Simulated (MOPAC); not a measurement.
# C7H6O2 (benzoic acid): PM6-D3

What is the adiabatic ionisation energy of C7H6O2 (benzoic acid) at PM6-D3? 

The results are computed with MOPAC 23.2.5.

2 further runs of the same task are left out: 1 that didn't finish, 1 set aside as unsound or not needed.

**What was measured.**

CRC Handbook of Chemistry and Physics quotes, for the gas at 298.15 K: heat of formation -70.3 kcal/mol.

How close the calculation comes is told below.

## Step 1: The molecule

The species is C7H6O2 (15 atoms), meant as a singlet with charge 0. SMILES: `O=C(O)c1ccccc1`. All atoms were displaced at random from a relaxed shape. The run starts from this shape.

Bond lengths: O1–C2 1.204 Å, C2–O3 1.323 Å, C2–C4 1.497 Å, C4–C5 1.433 Å, C5–C6 1.379 Å, C6–C7 1.402 Å, C7–C8 1.381 Å, C4–C9 1.361 Å, C8–C9 1.373 Å, O3–H10 0.966 Å, C5–H11 1.071 Å, C6–H12 1.082 Å, C7–H13 1.070 Å, C8–H14 1.087 Å, C9–H15 1.099 Å. Some angles: O1–C2–O3 122.9°, O1–C2–C4 122.5°, O3–C2–C4 114.6°, C2–C4–C5 119.4°, C2–C4–C9 121.0°, C5–C4–C9 119.6°, C4–C5–C6 118.3°, C5–C6–C7 120.8°, C6–C7–C8 119.7°, C7–C8–C9 119.8°.

## Step 2: A structure relaxation at PM6-D3

Contents of c7h6o2.mop:

```
PM6-D3 DISP EF MULLIK PRECISE GNORM=0.01 CYCLES=300 THREADS=1 AUX(PRECISION=6)


O      2.543597    -0.834208     1.270477
C      2.055159    -0.175552     0.388749
O      2.777389     0.549469    -0.450365
C      0.576952    -0.095822     0.168251
C      0.067073     0.721382    -0.892547
C     -1.297716     0.767465    -1.085268
C     -2.165180     0.057074    -0.243311
C     -1.647499    -0.729733     0.766514
C     -0.288979    -0.786456     0.959244
H      3.719702     0.462852    -0.253920
H      0.738332     1.272959    -1.518508
H     -1.698749     1.378029    -1.883970
H     -3.219798     0.111330    -0.415601
H     -2.304963    -1.284486     1.431632
H      0.144549    -1.386525     1.771114
```

Started as:

```
$ mopac c7h6o2.mop
```

c7h6o2.out:

```text
MOPAC v23.2.5
PM6-D3 CALCULATION RESULTS
[...]
 *  GNORM      - EXIT WHEN GRADIENT NORM DROPS BELOW 0.010
[...]
           Empirical Formula: C7 H6 O2  =    15 atoms
      MOLECULAR POINT GROUP   :   Cs
[...]
 CYCLE:     1 TIME:   0.016 TIME LEFT:  2.00D  GRAD.:   136.187 HEAT: -62.32607
[...]
 CYCLE:    60 TIME:   0.008 TIME LEFT:  2.00D  GRAD.:     0.009 HEAT: -67.84319
[...]
     SCF FIELD WAS ACHIEVED
[...]
                              SUM =        -67.84319 KCAL/MOL = FINAL HEAT OF FORMATION
          TOTAL ENERGY            =      -1521.54881 EV
          ELECTRONIC ENERGY       =      -6495.43577 EV
          CORE-CORE REPULSION     =       4973.88696 EV
          COSMO AREA              =        151.41 SQUARE ANGSTROMS
          COSMO VOLUME            =        144.85 CUBIC ANGSTROMS
          GRADIENT NORM           =          0.00949          =       0.00245 PER ATOM
          IONIZATION POTENTIAL    =         10.190519 EV
          HOMO LUMO ENERGIES (EV) =        -10.191 -0.785
          NO. OF FILLED LEVELS    =         23
          MOLECULAR WEIGHT        =        122.1232         POINT GROUP:  Cs
[...]
              NET ATOMIC CHARGES AND DIPOLE CONTRIBUTIONS
  ATOM NO.   TYPE          CHARGE      No. of ELECS.   s-Pop       p-Pop
    1          O          -0.512027        6.5120     1.85334     4.65868
    2          C           0.642849        3.3572     1.08982     2.26734
    3          O          -0.536385        6.5364     1.81630     4.72008
    4          C          -0.191556        4.1916     1.09655     3.09501
    5          C          -0.033388        4.0334     1.11009     2.92329
    6          C          -0.201578        4.2016     1.10777     3.09381
    7          C          -0.065334        4.0653     1.11039     2.95494
    8          C          -0.197287        4.1973     1.10726     3.09003
    9          C          -0.044241        4.0442     1.11133     2.93292
   10          H           0.342538        0.6575     0.65746
   11          H           0.165604        0.8344     0.83440
   12          H           0.159130        0.8409     0.84087
[...]
 DIPOLE           X         Y         Z       TOTAL
 POINT-CHG.    -2.764     0.900    -1.369     3.213
 HYBRID         0.636    -0.029     0.091     0.643
 SUM           -2.128     0.871    -1.278     2.630
[...]
 * JOB ENDED NORMALLY *
[...]
```

Run time: 0.48 s. Hardware: 1 thread of Arm Neoverse N1, shared host.

Step by step:

```tsv
step	energy from the first frame kept (eV)	largest force (eV/Å)
0	0.0000	3.1314
3	-0.2200	0.6705
6	-0.2328	0.2172
9	-0.2352	0.2121
12	-0.2371	0.0980
15	-0.2380	0.1229
18	-0.2386	0.0366
21	-0.2390	0.0266
24	-0.2392	0.0099
27	-0.2392	0.0034
30	-0.2392	0.0026
33	-0.2392	0.0022
36	-0.2392	0.0010
39	-0.2392	0.0005
42	-0.2392	0.0005
45	-0.2392	0.0003
48	-0.2392	0.0002
51	-0.2392	0.0007
54	-0.2392	0.0006
57	-0.2392	0.0003
59	-0.2392	0.0002
```

After the run. Bond lengths: O1–C2 1.211 Å, C2–O3 1.381 Å, C2–C4 1.477 Å, C4–C5 1.403 Å, C5–C6 1.397 Å, C6–C7 1.399 Å, C7–C8 1.400 Å, C4–C9 1.405 Å, C8–C9 1.396 Å, O3–H10 0.995 Å, C5–H11 1.093 Å, C6–H12 1.089 Å, C7–H13 1.091 Å, C8–H14 1.089 Å, C9–H15 1.094 Å. Some angles: O1–C2–O3 119.0°, O1–C2–C4 129.3°, O3–C2–C4 111.8°, C2–C4–C5 121.6°, C2–C4–C9 118.0°, C5–C4–C9 120.4°, C4–C5–C6 119.6°, C5–C6–C7 120.1°, C6–C7–C8 120.3°, C7–C8–C9 120.0°.

## Step 3: The doublet cation: a geometry optimisation at PM6-D3

Contents of calc.mop:

```
PM6-D3 UHF DISP CYCLES=300 CHARGE=1 GNORM=0.05 DOUBLET AUX(PRECISION=6) T=10M THREADS=1
optimise of C7H6O2

O 2.610366 1 -0.831149 1 1.270289 1
C 2.029958 1 -0.194280 1 0.419533 1
O 2.768068 1 0.562802 1 -0.469278 1
C 0.580223 1 -0.086074 1 0.159042 1
C 0.078134 1 0.708643 1 -0.882438 1
C -1.301082 1 0.780597 1 -1.091205 1
C -2.173258 1 0.063196 1 -0.265038 1
C -1.671223 1 -0.729478 1 0.773805 1
C -0.294399 1 -0.807000 1 0.989580 1
H 3.745471 1 0.493451 1 -0.298107 1
H 0.769715 1 1.264484 1 -1.521386 1
H -1.696494 1 1.396110 1 -1.898220 1
H -3.249470 1 0.121691 1 -0.431029 1
H -2.353988 1 -1.286274 1 1.414504 1
H 0.112589 1 -1.422063 1 1.797317 1
```

Started as:

```
$ mopac calc.mop
```

calc.out:

```text
MOPAC v23.2.5
PM6-D3 CALCULATION RESULTS
[...]
 *  GNORM      - EXIT WHEN GRADIENT NORM DROPS BELOW 0.050
[...]
           Empirical Formula: C7 H6 O2  =    15 atoms
      MOLECULAR POINT GROUP   :   Cs
[...]
 CYCLE:     1 TIME:   0.023 TIME LEFT: 10.00M  GRAD.:   131.808 HEAT:  155.6817
[...]
 CYCLE:    33 TIME:   0.008 TIME LEFT:  9.99M  GRAD.:     0.046 HEAT:  150.5675
[...]
     SCF FIELD WAS ACHIEVED
[...]
                              SUM =        150.56754 KCAL/MOL = FINAL HEAT OF FORMATION
          TOTAL ENERGY            =      -1512.07701 EV
          ELECTRONIC ENERGY       =      -6460.13360 EV
          CORE-CORE REPULSION     =       4948.05659 EV
          COSMO AREA              =        152.34 SQUARE ANGSTROMS
          COSMO VOLUME            =        145.93 CUBIC ANGSTROMS
          GRADIENT NORM           =          0.04556          =       0.01176 PER ATOM
          IONIZATION POTENTIAL    =         15.403656 EV
          ALPHA SOMO LUMO (EV)    =        -15.404 -6.766
          BETA  SOMO LUMO (EV)    =        -15.424 -8.744
          NO. OF ALPHA ELECTRONS  =         23
          NO. OF BETA  ELECTRONS  =         22
          MOLECULAR WEIGHT        =        122.1232         POINT GROUP:  Cs
[...]
              NET ATOMIC CHARGES AND DIPOLE CONTRIBUTIONS
  ATOM NO.   TYPE          CHARGE      No. of ELECS.   s-Pop       p-Pop
    1          O          -0.411756        6.4118     1.85206     4.55969
    2          C           0.630862        3.3691     1.06682     2.30232
    3          O          -0.501573        6.5016     1.81622     4.68536
    4          C          -0.256716        4.2567     1.11640     3.14032
    5          C           0.130109        3.8699     1.15778     2.71211
    6          C           0.015556        3.9844     1.15252     2.83192
    7          C          -0.195419        4.1954     1.12049     3.07493
    8          C           0.033874        3.9661     1.15389     2.81224
    9          C           0.104914        3.8951     1.15687     2.73821
   10          H           0.377613        0.6224     0.62239
   11          H           0.216741        0.7833     0.78326
   12          H           0.207457        0.7925     0.79254
[...]
 DIPOLE           X         Y         Z       TOTAL
 POINT-CHG.    -6.416     1.044    -1.875     6.766
 HYBRID         0.380     0.006     0.024     0.381
 SUM           -6.036     1.050    -1.851     6.400
[...]
                    (S**2)  =    0.816728
[...]
 * JOB ENDED NORMALLY *
[...]
```

Run time: 0.36 s. Hardware: 1 thread of Arm Neoverse N1, shared host.

Steps, from the record of the run:

```tsv
step	energy from the first frame kept (eV)	largest force (eV/Å)
0	0.0000	2.6431
2	-0.1621	2.0972
4	-0.1995	0.6573
6	-0.2178	0.1716
8	-0.2206	0.0941
10	-0.2213	0.1668
12	-0.2216	0.0710
14	-0.2213	0.1317
16	-0.2214	0.0810
18	-0.2217	0.0097
20	-0.2218	0.0056
22	-0.2218	0.0037
24	-0.2218	0.0020
26	-0.2218	0.0022
28	-0.2218	0.0045
30	-0.2218	0.0019
32	-0.2218	0.0010
```

After the run. Bond lengths: O1–C2 1.201 Å, C2–O3 1.362 Å, C2–C4 1.504 Å, C4–C5 1.398 Å, C5–C6 1.455 Å, C6–C7 1.392 Å, C7–C8 1.396 Å, C4–C9 1.395 Å, C8–C9 1.455 Å, O3–H10 1.012 Å, C5–H11 1.107 Å, C6–H12 1.102 Å, C7–H13 1.104 Å, C8–H14 1.102 Å, C9–H15 1.108 Å. Some angles: O1–C2–O3 124.2°, O1–C2–C4 126.3°, O3–C2–C4 109.5°, C2–C4–C5 121.5°, C2–C4–C9 118.1°, C5–C4–C9 120.4°, C4–C5–C6 119.6°, C5–C6–C7 120.2°, C6–C7–C8 120.1°, C7–C8–C9 120.1°.

## Step 4: What came out

At PM6-D3:

| quantity | value |
| --- | --- |
| run 1, PM6-D3: total energy at the end | -55.91589 Eh |
| run 1, PM6-D3: dipole moment | 2.63 D |
| run 1, PM6-D3: HOMO energy | -10.19 eV |
| run 1, PM6-D3: LUMO energy | -0.79 eV |
| run 1, PM6-D3: HOMO–LUMO gap | 9.41 eV |
| run 1, PM6-D3: dispersion energy | -13.03 kJ/mol |
| run 1, PM6-D3: heat of formation | -67.8 kcal/mol |
| doublet cation: total energy at the end | -55.56781 Eh |
| doublet cation: HOMO energy (over α and β) | -15.40 eV |
| doublet cation: LUMO energy (over α and β) | -8.74 eV |
| doublet cation: dispersion energy | -13.09 kJ/mol |
| doublet cation: heat of formation | 150.6 kcal/mol |
| doublet cation: ⟨S²⟩ | 0.817 |
| adiabatic ionisation energy (to the doublet cation, no zero-point term) | 9.471 eV |

In words: The adiabatic ionisation energy (to the doublet cation, no zero-point term) is 9.47 eV (914 kJ/mol). The optimisation (run 1, PM6-D3) took 59 steps and changed the energy by -0.239 eV. The measured heat of formation at 298 K is -70.3 kcal/mol (CRC Handbook of Chemistry and Physics); the method is off by +2.4 kcal/mol. The optimisation (doublet cation) took 32 steps and changed the energy by -0.222 eV.
